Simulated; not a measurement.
# Sc3Al: a trial structure relaxed, part 2 of 2

The task: take a trial cell of Sc3Al to zero force and stress.

DFT PBE, scalar-relativistic, plane waves, PAW. Earlier steps stand in the parts before.

### 4 Spin check on a coarse mesh

The input, input.yaml:

```yaml
crystal:
  lattice:
    - [4.9789437889, 0.0, 0.0]
    - [-2.4894718944, 4.3118918052, 0.0]
    - [0.0, 0.0, 5.2789267116]
  atoms:
    - { symbol: Sc, position: [0.0, 0.0, 0.5], spin: 1.0 }
    - { symbol: Sc, position: [0.3333333333, 0.6666666667, 0.0], spin: 1.0 }
    - { symbol: Sc, position: [0.6666666667, 0.3333333333, 0.0], spin: 1.0 }
    - { symbol: Al, position: [0.0, 0.0, 0.0] }
basis:
  ecutwfc: 420
kpoints:
  mp_grid: { grid: [6, 6, 4] }
hamiltonian:
  xc: pbe
scf:
  occupations: { method: gaussian, width: 0.1 }
  lower_state_search: "off"
output:
  forces: true
  stress: true
  eigenvalues: true
  populations: true
magnetization:
  spin_polarized: true
```

Command:

```sh
dft run input.yaml --threads 1 --pin off --max-ram 2560MiB --backend cpu --events-out ev --progress --plain --runs-dir out
```

Log, shortened:

```text
[...]
SCF converged after 26 iterations
Magnetization: 0.0003 μB (18.0001 up, 17.9999 down)
Absolute magnetization: 0.0003 μB (∫|ρ↑−ρ↓|, with the PAW one-centre terms)
Spin contamination: 0.0000 ħ² per cell (⟨S²⟩ above its minimum at these occupations)
Per-site moments (μB) at R_I (Å): [(1.8517245568507968e-5, 1.0887786342674999), (7.084793802899719e-5, 1.1857702464302946), (7.08479380289543e-5, 1.1857702464302946), (-3.6938250963211586e-6, 1.0887786342674999)]
Free energy (F): -6943.294770 eV
[...]
E sigma→0 (E₀):  -6943.276252 eV
Entropy (-TS):   -0.037037 eV (-9.259 meV/atom)
Fermi energy:    6.387653 eV
[...]
--- Forces (eV/Å), atoms counted from 1 ---
  atom   1  Sc     0.00000000    -0.00000000     0.00000000
  atom   2  Sc    -0.00000000     0.00000000     0.00000000
  atom   3  Sc     0.00000000    -0.00000000     0.00000000
  atom   4  Al     0.00000000     0.00000000     0.00000000
[...]
--- Stress (GPa, compression-positive) ---
        0.184850      -0.000000       0.000000
       -0.000000       0.184850       0.000000
        0.000000       0.000000       0.163891
  P = ⅓ Tr σ = 0.1779 GPa (1.779 kbar)
--- Band table (eV; the first three rows and the last of 42) ---
  k-point 0 ↑: bands = ["-43.8454", "-43.2580", "-43.1287", "-22.4999", "-22.4999", "-22.3300", "-22.0667", "-22.0667", "-21.8901", "-21.7787", "-21.6408", "-21.6408", "0.0657", "5.1089", "5.1762", "5.1762", "6.0652", "7.0362", "7.0362", "7.0965", "7.0965", "7.3095", "7.3272", "7.3272"]
[...]
--- Löwdin populations: 4 sites ---
  site symbol       q [e]    m [muB]
     0     Sc     10.2953     0.0000
     1     Sc     10.5580     0.0001
     2     Sc     10.5580     0.0001
     3     Al      4.1154    -0.0000
  spilling = 0.013148 (of n_electrons = 36.000000)
```

Run time: 24 s. Hardware: 1 thread of Arm Neoverse V1, shared host; peak memory 0.41 GiB.

By site:

```
atom  Löwdin electrons
 Sc1             10.30
 Sc2             10.56
 Sc3             10.56
 Al4              4.12
```

The Löwdin counts miss 0.47 of the 36 electrons, which the atomic orbitals do not span, so they are no charges.

The same cell is solved with trial moments on Sc. The largest site moment that stays is 0.00 μB and the cell's total 0.00 μB. The workflow keeps spin only above 0.25 μB on a site, so the next run goes without spin.

### 5 Full relaxation

The end of the coarse run is made exact in the group found at a tolerance of 0.06 Å and reduced to its primitive cell.

The input, input.yaml:

```yaml
crystal:
  lattice:
    - [4.9789437889, 0.0, 0.0]
    - [-2.4894718944, 4.3118918052, 0.0]
    - [0.0, 0.0, 5.2789267116]
  atoms:
    - { symbol: Sc, position: [0.0, 0.0, 0.5] }
    - { symbol: Sc, position: [0.3333333333, 0.6666666667, 0.0] }
    - { symbol: Sc, position: [0.6666666667, 0.3333333333, 0.0] }
    - { symbol: Al, position: [0.0, 0.0, 0.0] }
basis:
  ecutwfc: 420
kpoints:
  mp_grid: { grid: [12, 12, 10] }
hamiltonian:
  xc: pbe
scf:
  occupations: { method: gaussian, width: 0.1 }
output:
  forces: true
  stress: true
  eigenvalues: true
relax:
  adjacent_minimum: "off"
  f_tol: 0.01
  max_steps: 80
  cell: { stress_tol: 0.05 }
```

Command:

```sh
dft run input.yaml --threads 1 --pin off --max-ram 2560MiB --backend cpu --events-out ev --progress --plain --runs-dir out
```

Log, shortened:

```text
Warning: RAYON_NUM_THREADS=1 ignored (pool sized by the plan → 1); use --threads N
[...]
[... 4 set-up lines as earlier in the session ...]
[...]
Crystal: 4 atoms, lattice volume = 113.332 Å³
Basis set: ecut = 420 eV, 2219 PW (Γ), exchange–correlation on 72×72×72 points (8 copies of the dense FFT grid, shifted against one another)
Bands: 22, of which v1, the nominal top of the filled ones, is band 18 counted from 1 (17 counted from 0)
[... 1 set-up line as earlier in the session ...]
Space group: P6/mmm (ITA 191), of the structure as read, at distance tolerance 4.8e-5 Å
k-points: 114 of 1440
[...]
SCF iter   1: F=—  HF=-6943.301489 eV  |F-HF|=—  |Δ(HF+E_count)|=         —  Δρ=2.79e-3  dr2=2.15e-2  ethr=1.77e-3  ⟨swp⟩=4.7  Hψ=10827  notcnv=0
[...]
--- Stress (GPa, compression-positive) ---
       -0.042735      -0.000000       0.000000
        0.000000      -0.042735       0.000000
        0.000000       0.000000      -0.034737
  P = ⅓ Tr σ = -0.0401 GPa (-0.401 kbar)
--- Band table (eV; the first three rows and the last of 114) ---
[... band rows left out ...]
[...]
--- Relaxed structure (2 steps of the walk, 2 accepted, 1 SCFs on fresh bases) ---
  F+E_penalty+E_count = -6943.29997078 eV   max|allowed force component| = 3.036e-18 eV/Å   (the final SCF, on the basis selected at the relaxed cell)
  cell:  # Å, volume = 113.8100 Å³
    - [4.984913747143328, -2.8902166469096075e-11, 0.0]
    - [-2.4924568735466344, 4.317061940714851, 0.0]
    - [0.0, 0.0, 5.288525418714142]
  atoms:
    - { symbol: Sc, position: [7.724598987474945e-37, -6.513725210278354e-36, 0.49999999999999994] }
    - { symbol: Sc, position: [0.3333333333333333, 0.6666666666666667, 0.0] }
    - { symbol: Sc, position: [0.6666666666666667, 0.3333333333333333, 0.0] }
    - { symbol: Al, position: [3.9959179018414574e-36, -6.513725210256774e-36, 0.0] }
```

Wall time 53 s (1 thread of Arm Neoverse V1, shared host); peak memory 0.53 GiB.

Relaxation path:

| step | energy from step 1 (eV/cell) | largest force component (eV/Å) | pressure (GPa) | volume (Å³) |
| --- | --- | --- | --- | --- |
| 1 | 0.0000 | 0.0000 | 0.14 | 113.33 |
| 2 | -0.0001 | 0.0000 | -0.04 | 113.81 |
| 3 | -0.0002 | 0.0000 | -0.04 | 113.81 |

Step 1 is the start. Step 3 repeats the geometry before it on a plane-wave basis chosen anew for that cell, so its energy need not be comparable with the rows above.

|  | before | after | change |
| --- | --- | --- | --- |
| a (Å) | 4.979 | 4.985 | +0.1 % |
| b (Å) | 4.979 | 4.985 | +0.1 % |
| c (Å) | 5.279 | 5.289 | +0.2 % |
| volume (Å³/atom) | 28.33 | 28.45 | +0.4 % |
| shortest distance (Å) | 2.639 | 2.644 | +0.2 % |
| space group (0.01 Å) | P6/mmm | P6/mmm | same |

Forces and stress were held to the start's 24 operations: a distortion of lower symmetry was not tested.

### 6 Changing settings: ecutwfc 600 eV, occupations.width 0.005, scf.algorithm density_mixing

The input, input.yaml:

```yaml
crystal:
  lattice:
    - [4.9849137471, 0.0, 0.0]
    - [-2.4924568735, 4.3170619407, 0.0]
    - [0.0, 0.0, 5.2885254187]
  atoms:
    - { symbol: Sc, position: [0.0, 0.0, 0.5] }
    - { symbol: Sc, position: [0.3333333333, 0.6666666667, 0.0] }
    - { symbol: Sc, position: [0.6666666667, 0.3333333333, 0.0] }
    - { symbol: Al, position: [0.0, 0.0, 0.0] }
basis:
  ecutwfc: "600 eV"
kpoints:
  mp_grid: { grid: [12, 12, 10] }
hamiltonian:
  xc: pbe
scf:
  occupations: { method: gaussian, width: 0.005 }
  algorithm: density_mixing
output:
  forces: true
  eigenvalues: true
  stress: true
```

Command:

```sh
dft run input.yaml --threads 1 --pin off --max-ram 2560MiB --backend cpu --events-out ev --progress --plain --runs-dir out
```

Log, shortened:

```text
Warning: RAYON_NUM_THREADS=1 ignored (pool sized by the plan → 1); use --threads N
[...]
[... 4 set-up lines as earlier in the session ...]
[...]
Crystal: 4 atoms, lattice volume = 113.810 Å³
Basis set: ecut = 600 eV, 3825 PW (Γ), exchange–correlation on 80×80×90 points (8 copies of the dense FFT grid, shifted against one another)
Bands: 22, of which v1, the nominal top of the filled ones, is band 18 counted from 1 (17 counted from 0)
[... 2 set-up lines as earlier in the session ...]
k-points: 114 of 1440
[...]
SCF iter   1: F=—  HF=-6943.284510 eV  |F-HF|=—  |Δ(HF+E_count)|=         —  Δρ=2.80e-3  dr2=1.87e-2  ethr=1.77e-3  ⟨swp⟩=5.4  Hψ=11607  notcnv=0
[...]
SCF iter   7: F=-6943.282914 eV  HF=-6943.282914 eV  |F-HF|=1.45e-8  |Δ(HF+E_count)|=   9.96e-9  Δρ=4.11e-6  dr2=2.26e-8  ethr=2.78e-10  ⟨swp⟩=5.7  Hψ=8317  notcnv=0
[...]
SCF converged after 7 iterations
Free energy (F): -6943.282914 eV
[...]
E sigma→0 (E₀):  -6943.282868 eV
Entropy (-TS):   -0.000091 eV (-0.023 meV/atom)
Fermi energy:    6.357329 eV
[...]
--- Forces (eV/Å), atoms counted from 1 ---
  atom   1  Sc    -0.00000000     0.00000000     0.00000000
  atom   2  Sc     0.00000000     0.00000000     0.00000000
  atom   3  Sc     0.00000000    -0.00000000    -0.00000000
  atom   4  Al     0.00000000     0.00000000    -0.00000000
[...]
--- Stress (GPa, compression-positive) ---
       -0.116072       0.000000      -0.000000
        0.000000      -0.116072      -0.000000
       -0.000000      -0.000000      -0.054401
  P = ⅓ Tr σ = -0.0955 GPa (-0.955 kbar)
--- Band table (eV; the first three rows and the last of 114) ---
[... band rows left out ...]
[...]
```

Wall time 21 s (1 thread of Arm Neoverse V1, shared host); peak memory 0.63 GiB.

| run | ending | energy change | pressure (GPa) | gap (eV) | force (eV/Å) | cycles | time |
| --- | --- | --- | --- | --- | --- | --- | --- |
| step 5 | converged | 0 | 0.0 | 0.00 | 0.00 | - | 53 s |
| variant | converged | -0.5 meV/atom (σ→0) | -0.1 | 0.00 | 0.00 | 7 | 21 s |

Changing the cutoff, smearing and solver leaves the energy as it was (-0.5 meV/atom).

### 7 Results

What follows sums up all 2 parts. Changes of volume or cell count from the first structure of part 1.

```
                              quantity                                                                       value
symmetry at the end (tolerance 0.05 Å)                                                space group P6/mmm (No. 191)
                     conventional cell  a = 4.985 Å, b = 4.985 Å, c = 5.289 Å, α = 90.00°, β = 90.00°, γ = 120.00°
                                volume                                                               28.45 Å³/atom
              energy over the elements                                                               +0.41 eV/atom
                       gap on the mesh                                                                none (metal)
```

**Reading.** The space group P6/mmm (No. 191) is kept, and the volume per atom grows by 62.3 % from the first guess. The formation energy is positive, so the separate elements lie lower. No finished test with a distortion of lower symmetry is shown, so the end may be a saddle point. Other magnetic orders were not searched.
